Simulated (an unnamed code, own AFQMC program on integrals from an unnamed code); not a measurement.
# GaP2H (singlet): quantum Monte Carlo beside coupled cluster, cc-pVDZ

Aim: compute GaP2H (singlet) with auxiliary-field quantum Monte Carlo on the same integrals as coupled cluster, and set the energies side by side.

Program: unnamed code, Gaussian basis, and an in-house AFQMC program on its integrals; all values are calculated. Level of theory: cc-pVDZ, frozen cores. These are calculated values, not measurements.

The runs, in order: PBE (unrestricted); r2SCAN (unrestricted); PBE0 (unrestricted); B3LYP (unrestricted); wB97M-V (unrestricted); B2PLYP (unrestricted); CCSD(T) on RHF; CCSDT(Q) on RHF; CCSD(T) on RHF; Phaseless AFQMC, CISD trial on RHF; Phaseless AFQMC, single-determinant trial on RHF; Free-projection AFQMC, CISD trial on RHF; UHF; CCSD(T) on UHF; Phaseless AFQMC, single-determinant trial on UHF; Free-projection AFQMC, CISD trial on UHF.

2 further runs of the same task are left out: 2 that didn't finish.

### Step 1. What is computed

The geometry is a PBE0/def2-TZVP stationary point (not a proven minimum). No spin-orbit coupling is included. The filled d shell of Ga may be among the frozen orbitals whatever the setting's name suggests; the logs give the count.

4 atoms, charge 0, spin multiplicity 1.

Atoms are counted from 1 here; the program's logs count them from 0.

Bond lengths: P1–Ga2 2.148 Å, Ga2–P3 2.183 Å, P3–H4 1.429 Å. Angles: P1–Ga2–P3 178.2°, Ga2–P3–H4 88.9°.

### Step 2. PBE (unrestricted)

File in.yaml:

```yaml
crystal:
  periodic: [false, false, false]
  atoms:
    - {symbol: P, position_ang: [-0.000031, -0.309074, 2.707582]}
    - {symbol: Ga, position_ang: [0.000074, -0.319915, 0.559582]}
    - {symbol: P, position_ang: [-0.000027, -0.399703, -1.621745]}
    - {symbol: H, position_ang: [-0.000015, 1.028693, -1.645420]}
basis:
  gaussian: {orbitals: cc-pVDZ}
magnetization: {spin_polarized: true, initial_magnetization: 0}
hamiltonian: {xc: {name: PBE}}
output: {orbitals: {seedname: orbitals}}
```

Run with:

```bash
$ dft run in.yaml --threads 1 --pin off --events-out ev --progress --plain --max-ram 1843MiB
```

Standard output:

```text
Functional definition: PBE
  name "PBE"
  cite "Perdew, Burke & Ernzerhof, Phys. Rev. Lett. 77, 3865 (1996) doi:10.1103/PhysRevLett.77.3865"
  parent pbe
  parameter kappa = 0.804
  parameter beta = 0.06672455060314922
  exchange = pbe_x(kappa = kappa, mu = beta*pi^2/3)
  correlation = pbe_c(beta = beta)
754 factors; integrals over basis functions are off by at most 9.6e-4 eV
mean field evaluation 1: about -70951.1046 eV, gradient 1.4e1 eV
mean field evaluation 2: about -70946.2872 eV, gradient 2.5e1 eV
mean field evaluation 4: about -70948.7675 eV, gradient 1.4e1 eV
mean field evaluation 8: about -70952.4367 eV, gradient 2.8e-5 eV
mean field evaluation 16: about -70952.6929 eV, gradient 2.2e-2 eV
mean field evaluation 32: about -70952.7073 eV, gradient 1.2e-5 eV
mean field evaluation 64: about -70952.6012 eV, gradient 1.7e0 eV
mean field evaluation 96: about -70952.4838 eV, gradient 4.0e0 eV
mean field evaluation 128: about -70952.6612 eV, gradient 1.0e0 eV
mean field -70952.70729904 eV, -2607.4638997674 hartree, gradient 1.9e-6 eV, S^2 0.908646; 11 other end points of the search recorded, 0 dependent functions left out
reference -70952.70733107 eV, -2607.4639009446 hartree; 31, 31 occupied and 37, 37 virtual orbitals, 754 factors
Total energy: -70952.70733107 eV, -2607.4639009446 hartree
```

Run time: 24 s. Hardware: 1 thread of Arm Neoverse V1, shared host.

From the report: ⟨S²⟩ of the determinant 0.909 (pure singlet: 0.00). The determinant is far from a pure spin state, so its energy mixes those of several spin states (harmless only where they are near-degenerate, as at dissociation).

### Step 3. r2SCAN (unrestricted)

in.yaml, as its differences from that of step 2:

```diff
@@ -10,3 +10,2 @@
 magnetization: {spin_polarized: true, initial_magnetization: 0}
-hamiltonian: {xc: {name: PBE}}
-output: {orbitals: {seedname: orbitals}}
+hamiltonian: {xc: {name: r2SCAN}}
```

Same command.

Standard output, shortened:

```text
Functional definition: r2SCAN
  name "r2SCAN"
  cite "Furness, Kaplan, Ning, Perdew & Sun, J. Phys. Chem. Lett. 11, 8208 (2020) doi:10.1021/acs.jpclett.0c02405"
  cite "Furness, Kaplan, Ning, Perdew & Sun, J. Phys. Chem. Lett. 11, 9248 (2020) doi:10.1021/acs.jpclett.0c03077"
  parent r2scan
[...]
754 factors; integrals over basis functions are off by at most 9.6e-4 eV
[...]
mean field -70967.41093822 eV, -2608.0042485408 hartree, gradient 3.2e-6 eV, S^2 1.032099; 7 other end points of the search recorded, 0 dependent functions left out
reference -70967.41094943 eV, -2608.0042489526 hartree; 31, 31 occupied and 37, 37 virtual orbitals, 754 factors
Total energy: -70967.41094943 eV, -2608.0042489526 hartree
```

Wall time 54 s (1 thread of Arm Neoverse V1, shared host).

From the report: ⟨S²⟩ of the determinant 1.032 (pure singlet: 0.00). The determinant is far from a pure spin state, so its energy mixes those of several spin states (harmless only where they are near-degenerate, as at dissociation).

### Step 4. PBE0 (unrestricted)

in.yaml, as its differences from that of step 3:

```diff
@@ -10,2 +10,3 @@
 magnetization: {spin_polarized: true, initial_magnetization: 0}
-hamiltonian: {xc: {name: r2SCAN}}
+hamiltonian: {xc: {name: PBE0}}
+output: {orbitals: {seedname: orbitals}}
```

Launched as before.

Standard output, shortened:

```text
Functional definition: PBE0
  name "PBE0"
  cite "Adamo & Barone, J. Chem. Phys. 110, 6158 (1999) doi:10.1063/1.478522"
  cite "Perdew, Burke & Ernzerhof, Phys. Rev. Lett. 77, 3865 (1996) doi:10.1103/PhysRevLett.77.3865"
  parent pbe
[...]
754 factors; integrals over basis functions are off by at most 9.6e-4 eV
[...]
mean field -70955.20321092 eV, -2607.5556228372 hartree, gradient 9.9e-6 eV, S^2 1.037741; 9 other end points of the search recorded, 0 dependent functions left out
reference -70955.20323570 eV, -2607.5556237478 hartree; 31, 31 occupied and 37, 37 virtual orbitals, 754 factors
Total energy: -70955.20323570 eV, -2607.5556237478 hartree
```

Wall time 28 s (1 thread of Arm Neoverse V1, shared host).

From the report: ⟨S²⟩ of the determinant 1.038 (pure singlet: 0.00). The determinant is far from a pure spin state, so its energy mixes those of several spin states (harmless only where they are near-degenerate, as at dissociation).

### Step 5. B3LYP (unrestricted)

in.yaml, as its differences from that of step 4:

```diff
@@ -10,3 +10,2 @@
 magnetization: {spin_polarized: true, initial_magnetization: 0}
-hamiltonian: {xc: {name: PBE0}}
-output: {orbitals: {seedname: orbitals}}
+hamiltonian: {xc: {name: B3LYP}}
```

Same command.

Standard output, shortened:

```text
Functional definition: B3LYP
  name "B3LYP"
  cite "Stephens, Devlin, Chabalowski & Frisch, J. Phys. Chem. 98, 11623 (1994) doi:10.1021/j100096a001"
  cite "Becke, Phys. Rev. A 38, 3098 (1988) doi:10.1103/PhysRevA.38.3098"
  cite "Lee, Yang & Parr, Phys. Rev. B 37, 785 (1988) doi:10.1103/PhysRevB.37.785"
  cite "Vosko, Wilk & Nusair, Can. J. Phys. 58, 1200 (1980) doi:10.1139/p80-159"
[...]
754 factors; integrals over basis functions are off by at most 9.6e-4 eV
[...]
mean field -70971.38733766 eV, -2608.1503785250 hartree, gradient 6.9e-6 eV, S^2 1.026580; 10 other end points of the search recorded, 0 dependent functions left out
reference -70971.38756104 eV, -2608.1503867338 hartree; 31, 31 occupied and 37, 37 virtual orbitals, 754 factors
Total energy: -70971.38756104 eV, -2608.1503867338 hartree
```

Run time: 28 s. Hardware: 1 thread of Arm Neoverse V1, shared host.

From the report: ⟨S²⟩ of the determinant 1.027 (pure singlet: 0.00). The determinant is far from a pure spin state, so its energy mixes those of several spin states (harmless only where they are near-degenerate, as at dissociation).

### Step 6. wB97M-V (unrestricted)

in.yaml, as its differences from that of step 5:

```diff
@@ -10,2 +10,3 @@
 magnetization: {spin_polarized: true, initial_magnetization: 0}
-hamiltonian: {xc: {name: B3LYP}}
+hamiltonian: {xc: {name: wB97M-V}}
+output: {orbitals: {seedname: orbitals}}
```

Same command.

Standard output, shortened:

```text
Functional definition: wB97M-V
  name "wB97M-V"
  cite "Mardirossian & Head-Gordon, J. Chem. Phys. 144, 214110 (2016) doi:10.1063/1.4952647"
  cite "Becke, J. Chem. Phys. 107, 8554 (1997) doi:10.1063/1.475007"
  cite "Vydrov & Van Voorhis, J. Chem. Phys. 133, 244103 (2010) doi:10.1063/1.3521275"
  # Of w^i u^j: cxij and so on, Table III.
[...]
  gx(w, u) = 1 - cx + cx01*u + cx10*w
  gss(w, u) = css00 + css04*u^4 + css10*w + css20*w^2 + css43*w^4*u^3
  gos(w, u) = cos00 + cos10*w + (cos20 + cos21*u)*w^2 + (cos60 + cos61*u)*w^6
[...]
      + integral(e_c_pw_mod_opposite_spin*gos(b97_w_opposite, b97_u_opposite)) + vv10(b, c)
754 factors; integrals over basis functions are off by at most 9.6e-4 eV
204 factors; integrals over basis functions are off by at most 6.2e-6 eV
[...]
mean field -70964.85489725 eV, -2607.9103157675 hartree, gradient 3.0e-6 eV, S^2 1.031904; 11 other end points of the search recorded, 0 dependent functions left out
reference -70964.85493376 eV, -2607.9103171092 hartree; 31, 31 occupied and 37, 37 virtual orbitals, 754 factors
Total energy: -70964.85493376 eV, -2607.9103171092 hartree
```

Run time: 2.6 min. Hardware: 1 thread of Arm Neoverse V1, shared host; peak memory 0.39 GiB.

From the report: ⟨S²⟩ of the determinant 1.032 (pure singlet: 0.00). The determinant is far from a pure spin state, so its energy mixes those of several spin states (harmless only where they are near-degenerate, as at dissociation).

### Step 7. B2PLYP (unrestricted)

in.yaml, as its differences from that of step 6:

```diff
@@ -10,3 +10,3 @@
 magnetization: {spin_polarized: true, initial_magnetization: 0}
-hamiltonian: {xc: {name: wB97M-V}}
-output: {orbitals: {seedname: orbitals}}
+hamiltonian: {xc: {name: B2PLYP}}
+correlation: {electrons: outside_noble_gas}
```

Same command.

Standard output, shortened:

```text
Functional definition: B2PLYP
  name "B2PLYP"
  cite "Grimme, J. Chem. Phys. 124, 034108 (2006) doi:10.1063/1.2148954"
  cite "Becke, Phys. Rev. A 38, 3098 (1988) doi:10.1103/PhysRevA.38.3098"
  cite "Lee, Yang & Parr, Phys. Rev. B 37, 785 (1988) doi:10.1103/PhysRevB.37.785"
[...]
754 factors; integrals over basis functions are off by at most 9.6e-4 eV
[...]
mean field -70948.05393969 eV, -2607.2928919652 hartree, gradient 2.6e-6 eV, S^2 1.078471; 12 other end points of the search recorded, 0 dependent functions left out
24 core orbitals not correlated: weight in the atoms' cores, before any rotation towards them, 0.991 or more for the frozen orbitals, at most 0.007 for the correlated occupied ones
reference -70948.05408233 eV, -2607.2928972073 hartree; 7, 7 occupied and 37, 37 virtual orbitals, 754 factors
second order -8.68851505 eV of doubles, -0.00000000 eV of singles
Total energy: -70950.39998139 eV, -2607.3791074078 hartree
```

Wall time 37 s (1 thread of Arm Neoverse V1, shared host).

From the report: ⟨S²⟩ of the determinant 1.078 (pure singlet: 0.00). The determinant is far from a pure spin state, so its energy mixes those of several spin states (harmless only where they are near-degenerate, as at dissociation).

### Step 8. CCSD(T) on RHF

in.yaml, as its differences from that of step 7:

```diff
@@ -9,4 +9,3 @@
   gaussian: {orbitals: cc-pVDZ}
-magnetization: {spin_polarized: true, initial_magnetization: 0}
-hamiltonian: {xc: {name: B2PLYP}}
-correlation: {electrons: outside_noble_gas}
+magnetization: {spin_polarized: false}
+correlation: {method: ccsd_t, electrons: outside_noble_gas, hamiltonian_folder: ham}
```

Same command.

Standard output, shortened:

```text
Functional definition: HF
  name "HF"
  cite "Fock, Z. Phys. 61, 126 (1930) doi:10.1007/BF01340294"
  parent pbe
[...]
754 factors; integrals over basis functions are off by at most 9.6e-4 eV
[...]
mean field -70890.58966042 eV, -2605.1811186528 hartree, gradient 7.7e-6 eV, S^2 0.000000; 9 other end points of the search recorded, 0 dependent functions left out; unrestricted orbitals would lower it
[...]
determinant -70890.58966042 eV, -2605.1811186528 hartree, with singles and doubles -70899.28805938 eV, -2605.5007789189 hartree
determinant -70889.94481208 eV, -2605.1574209135 hartree, with singles and doubles -70898.09625127 eV, -2605.4569807784 hartree
[...]
unrestricted determinant -70891.96543015 eV, -2605.2316772579 hartree, S^2 1.1988
24 core orbitals not correlated: weight in the atoms' cores, before any rotation towards them, 0.995 or more for the frozen orbitals, at most 0.005 for the correlated occupied ones
reference -70890.58966042 eV, -2605.1811186528 hartree; 7, 7 occupied and 37, 37 virtual orbitals, 754 factors
second order -7.39899532 eV of doubles, -0.00000000 eV of singles
cycle   1  -8.70009762 eV  change   -1.7e-3 eV  update   1.0e-2
[...]
cycle  11  -8.71256748 eV  change   -3.1e-6 eV  update   9.1e-6
perturbative correction -0.75239983 eV, -0.0276501837 hartree
Total energy: -70900.05462772 eV, -2605.5289497858 hartree
```

Run time: 24 s. Hardware: 1 thread of Arm Neoverse V1, shared host.

From the report: correlation -9.4650 eV; T1 0.085; largest double amplitude 0.27.

This run also writes the integrals to the folder ham.

### Step 9. CCSDT(Q) on RHF

in.yaml, as its differences from that of step 8:

```diff
@@ -10,2 +10,2 @@
 magnetization: {spin_polarized: false}
-correlation: {method: ccsd_t, electrons: outside_noble_gas, hamiltonian_folder: ham}
+correlation: {method: ccsdt_q, electrons: outside_noble_gas}
```

The command is unchanged.

Standard output, shortened:

```text
Functional definition: HF
  name "HF"
  cite "Fock, Z. Phys. 61, 126 (1930) doi:10.1007/BF01340294"
  parent pbe
[...]
1328 factors; integrals over basis functions are off by at most 2.2e-7 eV
[...]
mean field -70890.58983018 eV, -2605.1811248916 hartree, gradient 8.8e-6 eV, S^2 0.000000; 9 other end points of the search recorded, 0 dependent functions left out; unrestricted orbitals would lower it
[...]
determinant -70890.58983018 eV, -2605.1811248916 hartree, with singles and doubles -70899.28825244 eV, -2605.5007860135 hartree
determinant -70889.94498979 eV, -2605.1574274443 hartree, with singles and doubles -70898.09645735 eV, -2605.4569883518 hartree
unrestricted determinant -70891.96561016 eV, -2605.2316838731 hartree, S^2 1.1988
24 core orbitals not correlated: weight in the atoms' cores, before any rotation towards them, 0.995 or more for the frozen orbitals, at most 0.005 for the correlated occupied ones
reference -70890.58983018 eV, -2605.1811248916 hartree; 7, 7 occupied and 37, 37 virtual orbitals, 1328 factors
second order -7.39904095 eV of doubles, -0.00000000 eV of singles
cycle   1  -7.99009165 eV  change   -5.9e-1 eV  update   2.1e-1
[...]
cycle  29  -9.46914233 eV  change    1.6e-7 eV  update   1.6e-6
perturbative correction -0.23189575 eV, -0.0085220115 hartree
WARN: these amplitudes may be one of several solutions (largest doubles amplitude 0.50, level shift 0.00 eV)
Total energy: -70900.29086826 eV, -2605.5376314654 hartree
```

Wall time 80 s (1 thread of Arm Neoverse V1, shared host); peak memory 0.43 GiB.

From the report: correlation -9.7010 eV; T1 0.113; largest double amplitude 0.50. The report flags that the cluster equations may have other roots.

### Step 10. CCSD(T) on RHF

in.yaml, as its differences from that of step 9:

```diff
@@ -8,4 +8,4 @@
 basis:
-  gaussian: {orbitals: cc-pVDZ}
+  gaussian: {orbitals: def2-TZVPP}
 magnetization: {spin_polarized: false}
-correlation: {method: ccsdt_q, electrons: outside_noble_gas}
+correlation: {method: ccsd_t, electrons: outside_noble_gas}
```

Launched as before.

Standard output, shortened:

```text
Functional definition: HF
  name "HF"
  cite "Fock, Z. Phys. 61, 126 (1930) doi:10.1007/BF01340294"
  parent pbe
[...]
896 factors; integrals over basis functions are off by at most 1.2e-3 eV
[...]
mean field -70891.83246770 eV, -2605.2267909780 hartree, gradient 5.9e-6 eV, S^2 0.000000; 9 other end points of the search recorded, 0 dependent functions left out; unrestricted orbitals would lower it
[...]
determinant -70891.83246770 eV, -2605.2267909780 hartree, with singles and doubles -70902.44159184 eV, -2605.6166690990 hartree
determinant -70891.23645052 eV, -2605.2048877505 hartree, with singles and doubles -70901.42599053 eV, -2605.5793464394 hartree
unrestricted determinant -70893.24721252 eV, -2605.2787818913 hartree, S^2 1.1960
24 core orbitals not correlated: weight in the atoms' cores, before any rotation towards them, 0.993 or more for the frozen orbitals, at most 0.005 for the correlated occupied ones
reference -70891.83246770 eV, -2605.2267909780 hartree; 7, 7 occupied and 115, 115 virtual orbitals, 896 factors
second order -9.24824201 eV of doubles, -0.00000000 eV of singles
cycle   1  -10.45487296 eV  change   -4.2e-1 eV  update   3.2e-2
[...]
cycle  14  -10.50554345 eV  change   -2.2e-6 eV  update   4.4e-6
perturbative correction -0.96628340 eV, -0.0355102599 hartree
Total energy: -70903.30429455 eV, -2605.6483728388 hartree
```

It took 1.8 min on 1 thread of Arm Neoverse V1, shared host; peak memory 0.65 GiB.

From the report: correlation -11.4718 eV; T1 0.080; largest double amplitude 0.24.

### Step 11. Phaseless AFQMC, CISD trial on RHF

It reads the integrals that the CCSD(T) run on this determinant wrote.

Run with:

```bash
$ afqmc ham --method phaseless --trial cisd --walkers 60 --populations 1 --least-time 40 --time-step 0.005 --steps-per-block 50 --equilibration-blocks 28 --max-blocks 300 --target-error 0.00045 --factor-cut 1e-05 --seed 2816 --release-times 0.24,0.51,0.99,1.62,2.4 --release-step 0.03 --release-every 4 --taylor-order 6
```

Standard output:

```text
orbitals 44  electrons 7 7  factors 356 of 754
reference energy -2605.18111865 Eh
CCSD correlation -0.32018080 Eh in 17 cycles, weight of the determinant in the CISD state 0.6512
energy of the start -2605.501300 Eh
 block  time / (1/Eh)  mean weight  energy / Eh
     1     0.250  0.9995  -2605.492418
     2     0.500  1.0009  -2605.492202
     3     0.750  0.9977  -2605.494950
     4     1.000  1.0003  -2605.500752
     5     1.250  0.9979  -2605.506823
     6     1.500  1.0003  -2605.510451
     7     1.750  1.0015  -2605.510710
     8     2.000  0.9987  -2605.514099
     9     2.250  1.0012  -2605.514666
    10     2.500  0.9999  -2605.513668
    17     4.250  0.9999  -2605.522171
    25     6.250  0.9996  -2605.511746
    33     8.250  0.9970  -2605.527036
    41    10.250  1.0009  -2605.525889
    49    12.250  1.0031  -2605.509518
    57    14.250  0.9996  -2605.531773
    65    16.250  0.9969  -2605.540254
    73    18.250  0.9971  -2605.521304
    81    20.250  1.0003  -2605.533920
    89    22.250  1.0000  -2605.525393
    97    24.250  0.9998  -2605.525682
   105    26.250  0.9994  -2605.512793
   113    28.250  1.0002  -2605.519674
   121    30.250  0.9998  -2605.536422
   129    32.250  0.9985  -2605.524190
   137    34.250  0.9978  -2605.503589
   145    36.250  0.9992  -2605.522415
   153    38.250  0.9997  -2605.505627
   161    40.250  1.0004  -2605.523686
   169    42.250  0.9974  -2605.532515
   177    44.250  1.0021  -2605.526347
   185    46.250  0.9968  -2605.537036
   193    48.250  0.9993  -2605.527473
   201    50.250  0.9993  -2605.552167
   209    52.250  1.0012  -2605.513563
   217    54.250  1.0013  -2605.512952
   225    56.250  1.0010  -2605.531476
   233    58.250  0.9956  -2605.534542
   241    60.250  0.9999  -2605.558215
   249    62.250  1.0006  -2605.527662
   257    64.250  1.0008  -2605.525687
   265    66.250  1.0027  -2605.514577
   273    68.250  1.0001  -2605.527905
   281    70.250  0.9997  -2605.528145
   289    72.250  1.0003  -2605.527942
   297    74.250  1.0010  -2605.539308
   305    76.250  1.0015  -2605.518273
   313    78.250  1.0003  -2605.534900
   321    80.250  0.9987  -2605.528674
blocks merged  error / Eh  count
     1  0.000655  300
     2  0.000837  150
     4  0.001065  75
     8  0.001344  37
    16  0.001385  18
    32  0.001413  9
released: time / (1/Eh)  energy / Eh  error  mean overlap
  0.24  -2605.526583  0.001334  1.0099
  0.51  -2605.526236  0.001375  1.0169
  0.99  -2605.528618  0.002498  1.0074
  1.62  -2605.530909  0.002760  1.0444
  2.40  -2605.530052  0.004280  1.0581
energy -2605.525716 +/- 0.001385 Eh
```

Hardware: 1 thread of Arm Neoverse V1, shared host.

Energy -70899.9666 ± 0.0377 eV. The run doesn't count as converged. Caveats: constraint bias not in the error; error above the target.

(Part 1 of 2 ends here.)
